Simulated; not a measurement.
# C₃H₈Si: single points with varied inputs, part 2 of 2

Gaussian basis; the settings change from run to run. Earlier steps stand in the parts before.

### Step 7. B3LYP5/6-31G

Options: charge -1, multiplicity 2, restricted open-shell orbitals, atoms shaken by 0.08 Å, a grid of angular degree 47, a point charge of 1.00 e beside it.

Contents of in.yaml:

```yaml
crystal:
  periodic: [false, false, false]
  atoms:
    - {symbol: C, position_ang: [-1.183818, 1.201585, -0.760710]}
    - {symbol: Si, position_ang: [-0.623740, -0.056344, 0.415878]}
    - {symbol: C, position_ang: [1.168406, -0.245315, 0.790262]}
    - {symbol: C, position_ang: [0.815159, -1.319300, -0.139098]}
    - {symbol: H, position_ang: [-2.056008, 0.869901, -1.191954]}
    - {symbol: H, position_ang: [-1.419026, 2.056939, -0.252194]}
    - {symbol: H, position_ang: [-0.377355, 1.536219, -1.377630]}
    - {symbol: H, position_ang: [-1.495249, -0.569420, 1.442160]}
    - {symbol: H, position_ang: [1.971012, 0.339368, 0.385142]}
    - {symbol: H, position_ang: [1.618567, -0.705915, 1.817215]}
    - {symbol: H, position_ang: [1.026459, -1.241069, -1.097954]}
    - {symbol: H, position_ang: [0.661431, -2.383003, 0.131399]}
basis:
  gaussian: {orbitals: 6-31G, final_grid: {core_spheres: 20, valence_spheres: 16, degree: 47}, point_charges: [{charge: 1.00, position_ang: [5.069, -0.835, 0.452]}]}
total_charge: -1
magnetization: {spin_polarized: false, initial_magnetization: 1}
hamiltonian: {xc: {name: B3LYP5}}
output: {forces: true}
```

On the command line:

```bash
> dft run in.yaml --threads 2 --pin off --events-out ev --progress --plain --max-ram 4352MiB
```

Output, shortened:

```text
Functional definition: B3LYP5
  name "B3LYP5"
  cite "Stephens, Devlin, Chabalowski & Frisch, J. Phys. Chem. 98, 11623 (1994) doi:10.1021/j100096a001"
  cite "Becke, Phys. Rev. A 38, 3098 (1988) doi:10.1103/PhysRevA.38.3098"
  cite "Lee, Yang & Parr, Phys. Rev. B 37, 785 (1988) doi:10.1103/PhysRevB.37.785"
  cite "Vosko, Wilk & Nusair, Can. J. Phys. 58, 1200 (1980) doi:10.1139/p80-159"
[...]
777 factors; integrals over basis functions are off by at most 2.0e-4 eV
[...]
mean field -11111.28478465 eV, -408.3321843366 hartree, gradient 2.7e-5 eV, S^2 0.750000; 7 other end points of the search recorded, 0 dependent functions left out
[...]
reference -11111.28502909 eV, -408.3321933197 hartree; 21, 20 occupied and 35, 36 virtual orbitals, 777 factors
Total energy: -11111.28502909 eV, -408.3321933197 hartree
[...]
Atom 2 at     1.168406    -0.245315     0.790262 Å, force     3.463124    -1.229101     3.772859 eV/Å
Atom 3 at     0.815159    -1.319300    -0.139098 Å, force    -2.069229    -3.385888     2.125968 eV/Å
Atom 4 at    -2.056008     0.869901    -1.191954 Å, force    -1.870329    -0.641588    -2.045532 eV/Å
Atom 5 at    -1.419026     2.056939    -0.252194 Å, force    -0.842917     2.550474     1.561444 eV/Å
Atom 6 at    -0.377355     1.536219    -1.377630 Å, force     0.457270    -0.298051    -1.238233 eV/Å
Atom 7 at    -1.495249    -0.569420     1.442160 Å, force    -0.777349    -0.239892     0.718135 eV/Å
Atom 8 at     1.971012     0.339368     0.385142 Å, force     1.017353     1.592840    -0.300928 eV/Å
Atom 9 at     1.618567    -0.705915     1.817215 Å, force    -0.886117     1.169680    -1.170944 eV/Å
Atom 10 at     1.026459    -1.241069    -1.097954 Å, force     1.337550     0.475633    -4.908686 eV/Å
Atom 11 at     0.661431    -2.383003     0.131399 Å, force     0.157955     0.674868     0.283442 eV/Å
Dipole moment:    -0.449233     0.297699    -0.488038 e Å
```

It took 7 s on 2 threads of Arm Neoverse V2, shared host.

Largest force 5.267 eV/Å.

### Step 8. r2SCAN/def2-TZVPP

Contents of in.yaml:

```yaml
crystal:
  periodic: [false, false, false]
  atoms:
    - {symbol: C, position_ang: [-1.162022, 1.270862, -0.700516]}
    - {symbol: Si, position_ang: [-0.552541, -0.097309, 0.405891]}
    - {symbol: C, position_ang: [1.241225, -0.261149, 0.800994]}
    - {symbol: C, position_ang: [0.694443, -1.313778, -0.198904]}
    - {symbol: H, position_ang: [-2.045845, 0.959838, -1.262050]}
    - {symbol: H, position_ang: [-1.422525, 2.159759, -0.121545]}
    - {symbol: H, position_ang: [-0.382722, 1.545080, -1.414915]}
    - {symbol: H, position_ang: [-1.525410, -0.558683, 1.423127]}
    - {symbol: H, position_ang: [1.946148, 0.457504, 0.393747]}
    - {symbol: H, position_ang: [1.551962, -0.639495, 1.769480]}
    - {symbol: H, position_ang: [1.065904, -1.238471, -1.216523]}
    - {symbol: H, position_ang: [0.668385, -2.339260, 0.155216]}
basis:
  gaussian: {orbitals: def2-TZVPP}
hamiltonian: {xc: {name: r2SCAN}}
```

The command is unchanged.

Output:

```text
Functional definition: r2SCAN
  name "r2SCAN"
  cite "Furness, Kaplan, Ning, Perdew & Sun, J. Phys. Chem. Lett. 11, 8208 (2020) doi:10.1021/acs.jpclett.0c02405"
  cite "Furness, Kaplan, Ning, Perdew & Sun, J. Phys. Chem. Lett. 11, 9248 (2020) doi:10.1021/acs.jpclett.0c03077"
  parent r2scan
  parameter k0 = 0.174
  parameter k1 = 0.065
  parameter a1 = 4.9479
  exchange = r2scan_x(k0 = k0, k1 = k1, a1 = a1)
  correlation = r2scan_c
1300 factors; their error is unknown
mean field evaluation 1: about -11100.5171 eV, gradient 8.4e1 eV
mean field evaluation 2: about -11075.4311 eV, gradient 1.2e2 eV
mean field evaluation 4: about -11116.9876 eV, gradient 1.0e1 eV
mean field evaluation 8: about -11117.2054 eV, gradient 5.8e-1 eV
mean field evaluation 16: about -11117.2058 eV, gradient 3.8e-5 eV
mean field -11117.20579886 eV, -408.5497775954 hartree, gradient 3.8e-5 eV, S^2 0.000000; 0 other end points of the search recorded, 0 dependent functions left out
reference -11117.20581182 eV, -408.5497780718 hartree; 20, 20 occupied and 227, 227 virtual orbitals, 1300 factors
Total energy: -11117.20581182 eV, -408.5497780718 hartree
```

It took 4.7 s on 2 threads of Arm Neoverse V2, shared host.

### Step 9. SVWN5/cc-pVDZ

This run has finite nuclei.

in.yaml, as its differences from that of step 8:

```diff
@@ -16,3 +16,3 @@
 basis:
-  gaussian: {orbitals: def2-TZVPP}
-hamiltonian: {xc: {name: r2SCAN}}
+  gaussian: {orbitals: cc-pVDZ, nuclear_model: gaussian}
+hamiltonian: {xc: {name: SVWN5}}
```

The command is unchanged.

Output:

```text
Functional definition: SVWN5
  name "SVWN5"
  cite "Dirac, Proc. Camb. Phil. Soc. 26, 376 (1930) doi:10.1017/S0305004100016108"
  cite "Slater, Phys. Rev. 81, 385 (1951) doi:10.1103/PhysRev.81.385"
  cite "Vosko, Wilk & Nusair, Can. J. Phys. 58, 1200 (1980) doi:10.1139/p80-159"
  exchange = slater_x
  correlation = vwn5_c
1242 factors; their error is unknown
mean field evaluation 1: about -11038.3178 eV, gradient 8.2e1 eV
mean field evaluation 2: about -11003.2405 eV, gradient 1.3e2 eV
mean field evaluation 4: about -11055.1022 eV, gradient 1.3e1 eV
mean field evaluation 8: about -11055.5128 eV, gradient 2.1e-1 eV
mean field evaluation 16: about -11055.5130 eV, gradient 3.2e-5 eV
mean field -11055.51296046 eV, -406.2826076012 hartree, gradient 3.2e-5 eV, S^2 0.000000; 0 other end points of the search recorded, 0 dependent functions left out
reference -11055.51299381 eV, -406.2826088267 hartree; 20, 20 occupied and 80, 80 virtual orbitals, 1242 factors
Total energy: -11055.51299381 eV, -406.2826088267 hartree
```

Run time: 0.7 s. Hardware: 2 threads of Arm Neoverse V2, shared host.

### Step 10. CAM-B3LYP/def2-SVPD

This run has density fitting with def2-universal-jkfit.

in.yaml, as its differences from that of step 9:

```diff
@@ -16,3 +16,4 @@
 basis:
-  gaussian: {orbitals: cc-pVDZ, nuclear_model: gaussian}
-hamiltonian: {xc: {name: SVWN5}}
+  gaussian: {orbitals: def2-SVPD, fitting: {mean_field: def2-universal-jkfit}}
+hamiltonian: {xc: {name: CAM-B3LYP}}
+output: {forces: true}
```

The command is unchanged.

Output, shortened:

```text
Functional definition: CAM-B3LYP
  name "CAM-B3LYP"
  cite "Yanai, Tew & Handy, Chem. Phys. Lett. 393, 51 (2004) doi:10.1016/j.cplett.2004.06.011"
  cite "Iikura, Tsuneda, Yanai & Hirao, J. Chem. Phys. 115, 3540 (2001) doi:10.1063/1.1383587"
  cite "Becke, Phys. Rev. A 38, 3098 (1988) doi:10.1103/PhysRevA.38.3098"
  cite "Lee, Yang & Parr, Phys. Rev. B 37, 785 (1988) doi:10.1103/PhysRevB.37.785"
  cite "Vosko, Wilk & Nusair, Can. J. Phys. 58, 1200 (1980) doi:10.1139/p80-159"
[...]
  # Exact exchange under (alpha + beta erf(omega r))/r, Becke's under what is left of 1/r.
[...]
497 factors; integrals over basis functions are off by at most 3.2e-1 eV
497 factors; integrals over basis functions are off by at most 8.2e-6 eV
[...]
mean field -11111.76062429 eV, -408.3496711208 hartree, gradient 3.6e-5 eV, S^2 0.000000; 0 other end points of the search recorded, 0 dependent functions left out
[...]
Atom 2 at     1.241225    -0.261149     0.800994 Å, force    -0.080152    -0.043393    -0.047960 eV/Å
Atom 3 at     0.694443    -1.313778    -0.198904 Å, force    -0.017999     0.075989     0.067258 eV/Å
Atom 4 at    -2.045845     0.959838    -1.262050 Å, force    -0.176937    -0.042573    -0.128239 eV/Å
Atom 5 at    -1.422525     2.159759    -0.121545 Å, force    -0.054380     0.193268     0.095975 eV/Å
Atom 6 at    -0.382722     1.545080    -1.414915 Å, force     0.145260     0.071405    -0.154581 eV/Å
Atom 7 at    -1.525410    -0.558683     1.423127 Å, force     0.006010    -0.000595    -0.002524 eV/Å
Atom 8 at     1.946148     0.457504     0.393747 Å, force     0.172386     0.151596    -0.079253 eV/Å
Atom 9 at     1.551962    -0.639495     1.769480 Å, force     0.088851    -0.080806     0.207503 eV/Å
Atom 10 at     1.065904    -1.238471    -1.216523 Å, force     0.092981    -0.000679    -0.224426 eV/Å
Atom 11 at     0.668385    -2.339260     0.155216 Å, force     0.011363    -0.230418     0.065056 eV/Å
Dipole moment:    -0.087538     0.130608    -0.089583 e Å
```

Run time: 2.3 s. Hardware: 2 threads of Arm Neoverse V2, shared host.

Largest force 0.244 eV/Å, dipole 0.87 D.

### Step 11. The runs in one table

```
              level  charge  multiplicity              geometry  functions  energy (eV)    time
 B3LYP5/aug-pcseg-2       0             1               relaxed        372   -11116.948     7 s
       B3LYP/STO-3G       0             1               relaxed         32   -11002.457   0.8 s
      revPBE0/6-31G       0             1                scaled         56   -11111.463   0.9 s
       revPBE/6-31G       0             1                shaken         56   -11112.060  0.75 s
r2SCANh/def2-mTZVPP       0             1               relaxed        124   -11116.646   3.6 s
       B3LYP5/6-31G      -1             2  shaken, point charge         56   -11111.285     7 s
  r2SCAN/def2-TZVPP       0             1               relaxed        247   -11117.206   4.7 s
      SVWN5/cc-pVDZ       0             1               relaxed        100   -11055.513   0.7 s
CAM-B3LYP/def2-SVPD       0             1               relaxed        148   -11111.761   2.3 s
```

### Step 12. Outcome

What follows sums up all 2 parts.

| quantity | value |
| --- | --- |
| runs | 9 |
| quickest | SVWN5/cc-pVDZ, 0.7 s |
| slowest | B3LYP5/aug-pcseg-2, 7 s |
| spread of total energies, same state and geometry | 114.7 eV |
| dipole, same state and geometry | 0.82 to 0.97 D |

What this shows: B3LYP5/aug-pcseg-2 took 10 times as long as SVWN5/cc-pVDZ. The jobs differ in tasks and options as well as level. The totals spread over 115 eV; they can't be compared across methods or bases. Some of these runs are scalar-relativistic and others not, which shifts the totals of all-electron atoms past neon by eV; core potentials, where a basis has them, take the core out of the total altogether. At the PBE0-D4/def2-TZVP geometry and in the same state, runs without warnings or point charges leave forces up to 1.09 eV/Å (B3LYP/STO-3G). At that geometry and state the dipole changes by 18 % between the lowest and highest value.
